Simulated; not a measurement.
# HfH8: one candidate of a structure search, part 2 of 3

Where does this trial cell of HfH8 go when cell and atoms are let free?

DFT PBE, scalar-relativistic, plane waves, PAW. The steps go on from the part before.

### Step 3. A loose first relaxation

input.yaml

```yaml
crystal:
  lattice:
    - [-3.46721607, 3.46721607, 1.62259986]
    - [3.46721607, -3.46721607, 1.62259986]
    - [3.46721607, 3.46721607, -1.62259986]
  atoms:
    - { symbol: Hf, position: [0.0, 0.0, 0.0] }
    - { symbol: H, position: [0.33815244, 0.33815244, 0.67630488] }
    - { symbol: H, position: [0.66184756, 0.66184756, 0.32369512] }
    - { symbol: H, position: [0.66184756, 0.33815244, 0.0] }
    - { symbol: H, position: [0.0, 0.67072177, 0.67072177] }
    - { symbol: H, position: [0.32927823, 0.0, 0.32927823] }
    - { symbol: H, position: [0.67072177, 0.0, 0.67072177] }
    - { symbol: H, position: [0.0, 0.32927823, 0.32927823] }
    - { symbol: H, position: [0.33815244, 0.66184756, 0.0] }
basis:
  ecutwfc: 420
kpoints:
  mp_grid: { grid: [6, 6, 6] }
hamiltonian:
  xc: pbe
scf:
  occupations: { method: gaussian, width: 0.1 }
  lower_state_search: "off"
output:
  forces: true
  stress: true
  eigenvalues: true
relax:
  adjacent_minimum: "off"
  f_tol: 0.04
  max_steps: 70
  cell: { stress_tol: 0.4 }
```

Started as:

```bash
$ dft run input.yaml --threads 1 --pin off --max-ram 2560MiB --backend cpu --events-out ev --progress --plain --runs-dir out
```

Output:

```text
Warning: RAYON_NUM_THREADS=1 ignored (pool sized by the plan → 1); use --threads N
Engine: dft, aarch64-unknown-linux-gnu
Pseudopotentials: kind: paw
Pseudopotential: Hf, paw, valence charge 26, recommended cutoff 420 eV (normal), Hf.paw
Pseudopotential: H, paw, valence charge 1, recommended cutoff 420 eV (normal), H.paw
Functional definition: PBE
  parameter kappa = 0.804
  parameter beta = 0.06672455060314922
  exchange = pbe_x(kappa = kappa, mu = beta*pi^2/3)
  correlation = pbe_c(beta = beta)
Crystal: 9 atoms, lattice volume = 78.025 Å³
Basis set: ecut = 420 eV, 1553 PW (Γ), exchange–correlation on 72×72×72 points (8 copies of the dense FFT grid, shifted against one another)
Bands: 26, of which v1, the nominal top of the filled ones, is band 17 counted from 1 (16 counted from 0)
Symmetry: 16 space group operations
Space group: I4/mmm (ITA 139), of the structure as read, at distance tolerance 4.3e-5 Å
k-points: 30 of 216
Non-local potential: Hf, projectors of the file, l = 0: 3, l = 1: 2, l = 2: 2, l = 3: 3
Non-local potential: H, projectors of the file, l = 0: 2, l = 1: 1
PAW form: soft (Blöchl's): semilocal exchange-correlation on the pseudo side does not see the compensation charge
PAW one-centre angular grid: Hf, 590 points (default); XC on 64 Gauss nodes
PAW one-centre angular grid: H, 110 points (default); XC on 64 Gauss nodes
Initial density: superposition of atomic densities (neutral atoms: chi_scale 0, normalization atom), corrected by the library's trained network
Initial wavefunctions: pseudopotential atomic-orbital guess
Functional: x = pbe(κ = 0.804, μ = 0.2195149727645171), c = pbe(β = 0.06672455060314922)
SCF iter   1: F=—  HF=-15840.528681 eV  |F-HF|=—  |Δ(HF+E_count)|=         —  Δρ=8.11e-3  dr2=6.44e-2  ethr=1.77e-3  ⟨swp⟩=4.4  Hψ=2950  notcnv=0  defer=10
preconditioner: auto → Kerker (q_TF=auto, 2.376 Å⁻¹)  [metal: Δε(μ)=0.025 eV  Ē_g=12.522 eV  σ=0.100 eV  W_gap=0.14  n_scr=16 (ndim 8)  ℏωp=21.4 eV  f_vac=0.000  D(μ)=4.10/eV (n_scr^D=44)]
SCF iter   2: F=—  HF=-15840.523562 eV  |F-HF|=—  |Δ(HF+E_count)|=   5.12e-3  Δρ=4.81e-3  dr2=2.38e-2  ethr=1.89e-4  ⟨swp⟩=1.0  Hψ=1020  notcnv=0  defer=19
SCF iter   3: F=—  HF=-15840.519825 eV  |F-HF|=—  |Δ(HF+E_count)|=   3.74e-3  Δρ=5.34e-4  dr2=2.82e-4  ethr=6.99e-5  ⟨swp⟩=1.9  Hψ=882  notcnv=0  defer=19
SCF iter   4: F=—  HF=-15840.519683 eV  |F-HF|=—  |Δ(HF+E_count)|=   1.41e-4  Δρ=4.08e-4  dr2=1.02e-4  ethr=8.30e-7  ⟨swp⟩=2.0  Hψ=1148  notcnv=0  defer=19
SCF iter   5: F=—  HF=-15840.519732 eV  |F-HF|=—  |Δ(HF+E_count)|=   4.83e-5  Δρ=9.45e-5  dr2=1.21e-5  ethr=3.01e-7  ⟨swp⟩=2.8  Hψ=1386  notcnv=0  defer=19
SCF iter   6: F=—  HF=-15840.519730 eV  |F-HF|=—  |Δ(HF+E_count)|=   1.64e-6  Δρ=3.18e-5  dr2=9.67e-7  ethr=3.56e-8  ⟨swp⟩=2.5  Hψ=1258  notcnv=0  defer=19
SCF iter   7: F=-15840.519730 eV  HF=-15840.519730 eV  |F-HF|=1.61e-8  |Δ(HF+E_count)|=   4.91e-7  Δρ=7.16e-6  dr2=4.72e-8  ethr=2.94e-10  ⟨swp⟩=7.1  Hψ=3439  notcnv=0
SCF 1 converged in 7 iterations: F = -15840.519730 eV  dr2 = 4.72e-8
relax step   1: F+E_penalty+E_count = -15840.51973049 eV  Δ(F+E_penalty+E_count) = +0.000e0 eV  max|allowed force component| = 8.340e-1 eV/Å  Δτ_max = 0.0000 Å  P = -17.103 GPa  Ω = 78.025 Å³  (7 SCF iters, dr2 threshold 1.00e-7 eV, accepted)
Crystal: 9 atoms, lattice volume = 68.344 Å³
Basis set: ecut = 420 eV, 1325 PW (Γ), exchange–correlation on 72×72×72 points (8 copies of the dense FFT grid, shifted against one another)
Initial density: handed on by an earlier stage of this run
Initial wavefunctions: those handed on with the density
iter 1 solved again at ethr=9.81e-4 eV; its pass at ethr=3.10e-3 eV (dr2=3.34e-1 eV) is discarded
SCF iter   1: F=—  HF=-15841.987909 eV  |F-HF|=—  |Δ(HF+E_count)|=         —  Δρ=1.30e-2  dr2=3.32e-1  ethr=9.81e-4  ⟨swp⟩=1.4  Hψ=3949  notcnv=0
preconditioner: auto → Kerker (q_TF=auto, 2.429 Å⁻¹)  [metal: Δε(μ)=0.026 eV  Ē_g=13.125 eV  σ=0.100 eV  W_gap=0.14  n_scr=16 (ndim 8)  ℏωp=22.9 eV  f_vac=0.000  D(μ)=2.56/eV (n_scr^D=16)]
SCF iter   2: F=—  HF=-15841.936076 eV  |F-HF|=—  |Δ(HF+E_count)|=   5.18e-2  Δρ=8.04e-3  dr2=1.21e-1  ethr=9.76e-4  ⟨swp⟩=1.4  Hψ=796  notcnv=0
SCF iter   3: F=—  HF=-15841.906897 eV  |F-HF|=—  |Δ(HF+E_count)|=   2.92e-2  Δρ=2.03e-3  dr2=5.25e-3  ethr=3.55e-4  ⟨swp⟩=2.5  Hψ=1192  notcnv=0
SCF iter   4: F=—  HF=-15841.907674 eV  |F-HF|=—  |Δ(HF+E_count)|=   7.77e-4  Δρ=1.55e-3  dr2=1.50e-3  ethr=1.55e-5  ⟨swp⟩=2.0  Hψ=1271  notcnv=0
SCF iter   5: F=—  HF=-15841.906328 eV  |F-HF|=—  |Δ(HF+E_count)|=   1.35e-3  Δρ=4.83e-4  dr2=1.69e-4  ethr=4.41e-6  ⟨swp⟩=2.0  Hψ=1261  notcnv=0
SCF iter   6: F=—  HF=-15841.906431 eV  |F-HF|=—  |Δ(HF+E_count)|=   1.03e-4  Δρ=1.39e-4  dr2=1.96e-5  ethr=4.96e-7  ⟨swp⟩=2.8  Hψ=1168  notcnv=0
SCF iter   7: F=—  HF=-15841.906444 eV  |F-HF|=—  |Δ(HF+E_count)|=   1.27e-5  Δρ=4.58e-5  dr2=2.41e-6  ethr=5.77e-8  ⟨swp⟩=2.0  Hψ=1280  notcnv=0
SCF iter   8: F=-15841.906444 eV  HF=-15841.906444 eV  |F-HF|=9.71e-8  |Δ(HF+E_count)|=   2.77e-7  Δρ=1.40e-5  dr2=1.70e-7  ethr=2.65e-9  ⟨swp⟩=5.1  Hψ=3252  notcnv=0
SCF 2 converged in 8 iterations: F = -15841.906444 eV  dr2 = 1.70e-7
relax step   2: F+E_penalty+E_count = -15841.90644432 eV  Δ(F+E_penalty+E_count) = -1.387e0 eV  max|allowed force component| = 6.344e-1 eV/Å  Δτ_max = 0.0942 Å  P = -8.689 GPa  Ω = 68.344 Å³  energy of the carried Pulay correction = +1.060e-2 eV  (8 SCF iters, dr2 threshold 9.00e-7 eV, accepted)
Crystal: 9 atoms, lattice volume = 62.501 Å³
Basis set: ecut = 420 eV, 1221 PW (Γ), exchange–correlation on 72×72×72 points (8 copies of the dense FFT grid, shifted against one another)
iter 1 solved again at ethr=7.59e-4 eV; its pass at ethr=3.10e-3 eV (dr2=2.58e-1 eV) is discarded
SCF iter   1: F=—  HF=-15842.402657 eV  |F-HF|=—  |Δ(HF+E_count)|=         —  Δρ=2.01e-2  dr2=2.58e-1  ethr=7.59e-4  ⟨swp⟩=1.7  Hψ=4602  notcnv=0
preconditioner: auto → Kerker (q_TF=auto, 2.465 Å⁻¹)  [metal: Δε(μ)=0.086 eV  Ē_g=13.681 eV  σ=0.100 eV  W_gap=0.41  n_scr=16 (ndim 8)  ℏωp=23.9 eV  f_vac=0.000  D(μ)=1.92/eV (n_scr^D=16)]
SCF iter   2: F=—  HF=-15842.351295 eV  |F-HF|=—  |Δ(HF+E_count)|=   5.14e-2  Δρ=1.04e-2  dr2=8.56e-2  ethr=7.59e-4  ⟨swp⟩=1.6  Hψ=808  notcnv=0
SCF iter   3: F=—  HF=-15842.332035 eV  |F-HF|=—  |Δ(HF+E_count)|=   1.93e-2  Δρ=2.72e-3  dr2=6.30e-3  ethr=2.52e-4  ⟨swp⟩=2.0  Hψ=1448  notcnv=0
SCF iter   4: F=—  HF=-15842.327729 eV  |F-HF|=—  |Δ(HF+E_count)|=   4.31e-3  Δρ=1.62e-3  dr2=3.54e-3  ethr=1.85e-5  ⟨swp⟩=3.1  Hψ=1595  notcnv=0
SCF iter   5: F=—  HF=-15842.327076 eV  |F-HF|=—  |Δ(HF+E_count)|=   6.53e-4  Δρ=6.89e-4  dr2=6.52e-4  ethr=1.04e-5  ⟨swp⟩=2.2  Hψ=1259  notcnv=0
SCF iter   6: F=—  HF=-15842.327014 eV  |F-HF|=—  |Δ(HF+E_count)|=   6.25e-5  Δρ=2.03e-4  dr2=6.95e-5  ethr=1.92e-6  ⟨swp⟩=2.1  Hψ=1209  notcnv=0
SCF iter   7: F=—  HF=-15842.327017 eV  |F-HF|=—  |Δ(HF+E_count)|=   3.36e-6  Δρ=5.79e-5  dr2=4.07e-6  ethr=2.05e-7  ⟨swp⟩=2.0  Hψ=1156  notcnv=0
SCF iter   8: F=-15842.327019 eV  HF=-15842.327019 eV  |F-HF|=1.15e-7  |Δ(HF+E_count)|=   1.51e-6  Δρ=2.05e-5  dr2=6.02e-7  ethr=2.65e-9  ⟨swp⟩=8.5  Hψ=4331  notcnv=0
SCF 3 converged in 8 iterations: F = -15842.327019 eV  dr2 = 6.02e-7
relax step   3: F+E_penalty+E_count = -15842.32701853 eV  Δ(F+E_penalty+E_count) = -4.206e-1 eV  max|allowed force component| = 4.597e-1 eV/Å  Δτ_max = 0.1222 Å  P = +3.723 GPa  Ω = 62.501 Å³  energy of the carried Pulay correction = +1.771e-2 eV  (8 SCF iters, dr2 threshold 9.00e-7 eV, accepted)
[... from here on, the SCF cycles and remarks between the steps are left out ...]
relax step   4: F+E_penalty+E_count = -15842.51551104 eV  Δ(F+E_penalty+E_count) = -1.885e-1 eV  max|allowed force component| = 1.160e-1 eV/Å  Δτ_max = 0.1100 Å  P = -0.407 GPa  Ω = 64.734 Å³  energy of the carried Pulay correction = +1.492e-2 eV  (8 SCF iters, dr2 threshold 9.00e-7 eV, accepted)
relax step   5: F+E_penalty+E_count = -15842.61164835 eV  Δ(F+E_penalty+E_count) = -9.614e-2 eV  max|allowed force component| = 1.460e-1 eV/Å  Δτ_max = 0.1187 Å  P = -0.130 GPa  Ω = 64.054 Å³  energy of the carried Pulay correction = +1.576e-2 eV  (8 SCF iters, dr2 threshold 9.00e-7 eV, accepted)
relax step   6: F+E_penalty+E_count = -15842.62750216 eV  Δ(F+E_penalty+E_count) = -1.585e-2 eV  max|allowed force component| = 3.675e-2 eV/Å  Δτ_max = 0.0471 Å  P = -0.871 GPa  Ω = 63.026 Å³  energy of the carried Pulay correction = +1.705e-2 eV  (7 SCF iters, dr2 threshold 9.00e-7 eV, accepted)
relax step   7: F+E_penalty+E_count = -15842.75666219 eV  Δ(F+E_penalty+E_count) = -1.292e-1 eV  max|allowed force component| = 1.871e-1 eV/Å  Δτ_max = 0.1959 Å  P = -0.703 GPa  Ω = 55.587 Å³  energy of the carried Pulay correction = +2.693e-2 eV  (8 SCF iters, dr2 threshold 9.00e-7 eV, accepted)
relax step   8: F+E_penalty+E_count = -15842.86550026 eV  Δ(F+E_penalty+E_count) = -1.088e-1 eV  max|allowed force component| = 4.970e-1 eV/Å  Δτ_max = 0.0818 Å  P = -0.671 GPa  Ω = 53.112 Å³  energy of the carried Pulay correction = +3.046e-2 eV  (7 SCF iters, dr2 threshold 9.00e-7 eV, accepted)
relax step   9: F+E_penalty+E_count = -15843.60287420 eV  Δ(F+E_penalty+E_count) = -7.374e-1 eV  max|allowed force component| = 1.636e0 eV/Å  Δτ_max = 0.1853 Å  P = +5.748 GPa  Ω = 46.950 Å³  energy of the carried Pulay correction = +3.987e-2 eV  (8 SCF iters, dr2 threshold 9.00e-7 eV, accepted)
relax step  10: F+E_penalty+E_count = -15844.31699365 eV  Δ(F+E_penalty+E_count) = -7.141e-1 eV  max|allowed force component| = 4.274e-1 eV/Å  Δτ_max = 0.1947 Å  P = +14.574 GPa  Ω = 44.032 Å³  energy of the carried Pulay correction = +4.465e-2 eV  (8 SCF iters, dr2 threshold 9.00e-7 eV, accepted)
relax step  11: F+E_penalty+E_count = -15844.78636950 eV  Δ(F+E_penalty+E_count) = -4.694e-1 eV  max|allowed force component| = 1.495e0 eV/Å  Δτ_max = 0.1949 Å  P = +4.913 GPa  Ω = 48.751 Å³  energy of the carried Pulay correction = +3.703e-2 eV  (7 SCF iters, dr2 threshold 9.00e-7 eV, accepted)
relax step  12: F+E_penalty+E_count = -15844.74487390 eV  Δ(F+E_penalty+E_count) = +4.150e-2 eV  max|allowed force component| = 6.629e-1 eV/Å  Δτ_max = 0.2000 Å  P = -2.736 GPa  Ω = 50.147 Å³  energy of the carried Pulay correction = +3.488e-2 eV  (6 SCF iters, dr2 threshold 9.00e-7 eV, rejected (line search))
relax step  13: F+E_penalty+E_count = -15844.84424622 eV  Δ(F+E_penalty+E_count) = -5.788e-2 eV  max|allowed force component| = 4.882e-1 eV/Å  Δτ_max = 0.0477 Å  P = -2.879 GPa  Ω = 50.968 Å³  energy of the carried Pulay correction = +3.364e-2 eV  (9 SCF iters, accepted)
relax step  14: F+E_penalty+E_count = -15844.88165833 eV  Δ(F+E_penalty+E_count) = -3.741e-2 eV  max|allowed force component| = 1.545e-2 eV/Å  Δτ_max = 0.0602 Å  P = -0.490 GPa  Ω = 49.771 Å³  energy of the carried Pulay correction = +3.545e-2 eV  (6 SCF iters, dr2 threshold 9.00e-7 eV, accepted)
relax step  15: F+E_penalty+E_count = -15844.88332281 eV  Δ(F+E_penalty+E_count) = -1.664e-3 eV  max|allowed force component| = 1.611e-2 eV/Å  Δτ_max = 0.0118 Å  P = -0.048 GPa  Ω = 49.434 Å³  energy of the carried Pulay correction = +3.597e-2 eV  (5 SCF iters, dr2 threshold 7.39e-7 eV, accepted)
relax step  16: F+E_penalty+E_count = -15844.87156782 eV  Δ(F+E_penalty+E_count) = +1.175e-2 eV  max|allowed force component| = 1.685e-2 eV/Å  Δτ_max = 0.0000 Å  P = -0.189 GPa  Ω = 49.434 Å³  stress off target by 4.93e-1 GPa  SCF on the basis re-selected at this cell (its energy is not comparable with the rows above)  (6 SCF iters)
relax step  17: F+E_penalty+E_count = -15844.87383862 eV  Δ(F+E_penalty+E_count) = -2.271e-3 eV  max|allowed force component| = 6.522e-2 eV/Å  Δτ_max = 0.0417 Å  P = +0.790 GPa  Ω = 48.545 Å³  energy of the carried Pulay correction = +1.819e-3 eV  (6 SCF iters, dr2 threshold 6.08e-7 eV, accepted)
relax step  18: F+E_penalty+E_count = -15844.87462142 eV  Δ(F+E_penalty+E_count) = -7.828e-4 eV  max|allowed force component| = 1.507e-2 eV/Å  Δτ_max = 0.0281 Å  P = +0.015 GPa  Ω = 49.028 Å³  energy of the carried Pulay correction = +8.579e-4 eV  (6 SCF iters, dr2 threshold 9.00e-7 eV, accepted)
iter 1 solved again at ethr=1.33e-8 eV; its pass at ethr=3.10e-3 eV (dr2=4.54e-6 eV) is discarded
SCF iter   1: F=—  HF=-15844.873752 eV  |F-HF|=—  |Δ(HF+E_count)|=         —  Δρ=6.36e-5  dr2=1.45e-7  ethr=1.33e-8  ⟨swp⟩=3.2  Hψ=5080  notcnv=0
preconditioner: auto → none  [insulator: Δε(μ)=0.142 eV  Ē_g=14.769 eV  σ=0.100 eV  W_gap=0.56  n_scr=16 (ndim 8)  ℏωp=27.0 eV  f_vac=0.000  D(μ)=1.43/eV (n_scr^D=12)  ε∞_Penn≈4.4]
SCF iter   2: F=—  HF=-15844.873753 eV  |F-HF|=—  |Δ(HF+E_count)|=   6.17e-7  Δρ=3.25e-5  dr2=4.07e-8  ethr=4.26e-10  ⟨swp⟩=2.0  Hψ=1240  notcnv=0
SCF iter   3: F=—  HF=-15844.873754 eV  |F-HF|=—  |Δ(HF+E_count)|=   1.03e-6  Δρ=1.35e-5  dr2=7.15e-9  ethr=1.20e-10  ⟨swp⟩=2.0  Hψ=1168  notcnv=0
iter 4 did not close the SCF: its close was put off for the readings that it lacked (scf_convergence_deferred on its scf_iter line)
SCF iter   4: F=-15844.873754 eV  HF=-15844.873754 eV  |F-HF|=8.55e-11  |Δ(HF+E_count)|=   2.11e-7  Δρ=5.21e-7  dr2=5.72e-11  ethr=2.10e-11  ⟨swp⟩=2.0  Hψ=1168  notcnv=0
iter 5 did not close the SCF: its close was put off for the readings that it lacked (scf_convergence_deferred on its scf_iter line)
SCF iter   5: F=-15844.873754 eV  HF=-15844.873754 eV  |F-HF|=3.64e-12  |Δ(HF+E_count)|=  8.91e-11  Δρ=7.22e-8  dr2=1.59e-12  ethr=1.00e-12  ⟨swp⟩=1.1  Hψ=783  notcnv=0
SCF iter   6: F=-15844.873754 eV  HF=-15844.873754 eV  |F-HF|=3.64e-12  |Δ(HF+E_count)|=  5.46e-12  Δρ=1.19e-8  dr2=4.89e-14  ethr=1.00e-12  ⟨swp⟩=1.5  Hψ=1755  notcnv=0
SCF 19 converged in 6 iterations: F = -15844.873754 eV  dr2 = 4.89e-14
relax step  19: F+E_penalty+E_count = -15844.87375403 eV  Δ(F+E_penalty+E_count) = +8.674e-4 eV  max|allowed force component| = 1.509e-2 eV/Å  Δτ_max = 0.0000 Å  P = +0.003 GPa  Ω = 49.028 Å³  stress off target by 4.85e-2 GPa  SCF on the basis re-selected at this cell (its energy is not comparable with the rows above)  (6 SCF iters)
basis re-selected at this cell: Δ(F+E_penalty+E_count) = +8.674e-4 eV, ΔP = -0.012 GPa vs the last step (what re-selecting the basis moved, of the pressure what is left beyond the Pulay correction that the steps carried, after the strain that the cell walked since its last selection, with what the two solves' SCF thresholds leave and, on support functions, any second-order correction that the steps lacked; it is no measure of the basis error at this ecutwfc). This SCF's stress stands 4.85e-2 GPa from its target on what of the cell is left free (relax.cell.stress_tol is 4.00e-1 GPa) and its largest allowed force component is 1.51e-2 eV/Å (relax.f_tol is 4.00e-2 eV/Å): within both
SCF converged after 6 iterations
Free energy (F): -15844.873754 eV
Harris-Foulkes:  -15844.873754 eV  (|F-HF|=3.64e-12)
Internal energy: -15844.866580 eV  (E = F + TS)
E sigma→0 (E₀):  -15844.870167 eV
Entropy (-TS):   -0.007174 eV (-0.797 meV/atom)
Fermi energy:    10.570229 eV
--- Per-component energies (eV) ---
  E_band       = -206.730682
  E_kinetic    = 529.320454
  E_local      = -6538.862177  (includes V_loc(G=0)·N_el)
  E_nonlocal   = -1233.227810
  E_hartree    = 2985.230649
  E_xc         = -370.930050
  E_vxc        = -358.218477  (∫ρ·V_xc dr)
  E_paw        = -6929.037271  (= ΣΔE_a)
  E_vpaw       = 1423.805666  (= ΣTr[D̂ρ^β])
  E_aug_tail   = -0.009628  (compensation charges beyond the density's cutoff)
  E_ewald      = -4287.350747
  E_smearing   = -0.007174  (= −TS)
  E_closure    = -0.000000  (closes the sum)
  Σ components = -15844.873754   (vs F -15844.873754, Δ=0.00e0)
--- Forces (eV/Å), atoms counted from 1 ---
  atom   1  Hf    -0.00000000     0.00000000     0.00000000
  atom   2  H     -0.01509023    -0.01509023     0.00000000
  atom   3  H      0.01509023     0.01509023     0.00000000
  atom   4  H     -0.01509023     0.01509023     0.00000000
  atom   5  H      0.00783152     0.00000000     0.00000000
  atom   6  H      0.00000000    -0.00783152     0.00000000
  atom   7  H      0.00000000     0.00783152    -0.00000000
  atom   8  H     -0.00783152     0.00000000     0.00000000
  atom   9  H      0.01509023    -0.01509023     0.00000000
  max |Σ_I F_I| component: 5.20e-18 eV/Å
--- Stress (GPa, compression-positive) ---
        0.028768      -0.000000       0.000000
       -0.000000       0.028768      -0.000000
        0.000000       0.000000      -0.048535
  P = ⅓ Tr σ = 0.0030 GPa (0.030 kbar)
--- Band table (eV; the first three rows and the last of 30) ---
  k-point 0: bands = ["-52.6078", "-21.2584", "-21.2584", "-21.0120", "-2.6306", "-2.6306", "-2.5784", "-2.5761", "-2.5761", "-2.5743", "-2.5335", "-2.2457", "4.9611", "5.6652", "6.8436", "9.6598", "9.6598", "11.5976", "11.7027", "11.7027", "13.1228", "13.7995", "13.7995", "17.9934", "19.1874", "23.9215"]
  k-point 1: bands = ["-52.6076", "-21.2721", "-21.2576", "-21.0134", "-2.6333", "-2.6298", "-2.5793", "-2.5767", "-2.5741", "-2.5739", "-2.5340", "-1.9589", "4.2165", "5.7668", "6.7757", "9.7725", "9.9943", "11.2937", "11.4416", "11.5894", "11.9642", "15.0358", "15.9384", "17.8163", "19.5915", "21.8553"]
  k-point 2: bands = ["-52.6072", "-21.2992", "-21.2560", "-21.0162", "-2.6380", "-2.6282", "-2.5812", "-2.5779", "-2.5731", "-2.5697", "-2.5349", "-1.1958", "2.6380", "6.5569", "6.7124", "8.5898", "10.0545", "10.7008", "11.3821", "12.3076", "12.5991", "15.1944", "18.4974", "19.5930", "19.9741", "20.4510"]
  k-point 29: bands = ["-52.6061", "-21.3045", "-21.3045", "-21.0233", "-2.6321", "-2.6321", "-2.5854", "-2.5715", "-2.5678", "-2.5678", "-2.5379", "-0.1018", "3.6469", "4.4964", "4.4964", "7.0037", "12.7590", "12.8711", "12.8711", "13.4522", "13.9334", "14.2436", "15.4682", "18.3771", "18.3771", "19.6865"]
--- Relaxed structure (17 steps of the walk, 16 accepted, 2 SCFs on fresh bases) ---
  F+E_penalty+E_count = -15844.87375403 eV   max|allowed force component| = 1.509e-2 eV/Å   (the final SCF, on the basis selected at the relaxed cell)
  cell:  # Å, volume = 49.0280 Å³
    - [-2.6587810052240304, 2.6587810052240304, 1.7338810183307647]
    - [2.6587810052240304, -2.6587810052240304, 1.7338810183307647]
    - [2.6587810052240304, 2.6587810052240304, -1.7338810183307647]
  atoms:
    - { symbol: Hf, position: [-1.6438521488804384e-19, -2.0347284854702294e-19, -3.678580634350659e-19] }
    - { symbol: H, position: [0.32203660620933156, 0.32203660620933156, 0.6440732124186631] }
    - { symbol: H, position: [0.6779633937906685, 0.6779633937906685, 0.355926787581337] }
    - { symbol: H, position: [0.6779633937906685, 0.3220366062093315, 0.0] }
    - { symbol: H, position: [-1.6438521488804348e-19, 0.5745412783966439, 0.5745412783966439] }
    - { symbol: H, position: [0.42545872160335607, -2.034728485470243e-19, 0.42545872160335607] }
    - { symbol: H, position: [0.5745412783966439, -2.0347284854702458e-19, 0.5745412783966439] }
    - { symbol: H, position: [-1.643852148880434e-19, 0.42545872160335607, 0.42545872160335607] }
    - { symbol: H, position: [0.3220366062093315, 0.6779633937906685, 0.0] }
```

Run time: 2.4 min. Hardware: 1 thread of Arm Neoverse N1, shared host; peak memory 0.38 GiB.

Step by step:

| step | energy from step 1 (eV/cell) | largest force component (eV/Å) | pressure (GPa) | volume (Å³) |
| --- | --- | --- | --- | --- |
| 1 | 0.0000 | 0.8340 | -17.10 | 78.02 |
| 2 | -1.3867 | 0.6344 | -8.69 | 68.34 |
| 3 | -1.8073 | 0.4597 | 3.72 | 62.50 |
| 4 | -1.9958 | 0.1160 | -0.41 | 64.73 |
| 5 | -2.0919 | 0.1460 | -0.13 | 64.05 |
| 6 | -2.1078 | 0.0368 | -0.87 | 63.03 |
| 7 | -2.2369 | 0.1871 | -0.70 | 55.59 |
| 8 | -2.3458 | 0.4970 | -0.67 | 53.11 |
| 9 | -3.0831 | 1.6362 | 5.75 | 46.95 |
| 10 | -3.7973 | 0.4274 | 14.57 | 44.03 |
| 11 | -4.2666 | 1.4951 | 4.91 | 48.75 |
| 12 | -4.2251 | 0.6629 | -2.74 | 50.15 |
| 13 | -4.3245 | 0.4882 | -2.88 | 50.97 |
| 14 | -4.3619 | 0.0155 | -0.49 | 49.77 |
| 15 | -4.3636 | 0.0161 | -0.05 | 49.43 |
| 16 | -4.3518 | 0.0169 | -0.19 | 49.43 |
| 17 | -4.3541 | 0.0652 | 0.79 | 48.54 |
| 18 | -4.3549 | 0.0151 | 0.02 | 49.03 |
| 19 | -4.3540 | 0.0151 | 0.00 | 49.03 |

Step 1 is the start. Steps 16, 19 each repeat the geometry before them on a plane-wave basis chosen anew, so the energy can jump there without any move. Step 12 was tried and not accepted.

Lengths and angles in the start's conventional setting:

|  | before | after | change |
| --- | --- | --- | --- |
| a (Å) | 6.934 | 5.318 | -23.3 % |
| b (Å) | 6.934 | 5.318 | -23.3 % |
| c (Å) | 3.245 | 3.468 | +6.9 % |
| volume (Å³/atom) | 8.67 | 5.45 | -37.2 % |
| shortest distance (Å) | 2.245 | 0.793 | -64.7 % |
| space group (0.01 Å) | I4/mmm | I4/mmm | same |

Forces and stress were held to the start's 16 operations: a distortion of lower symmetry was not tested.

(Continued in part 3 of 3.)
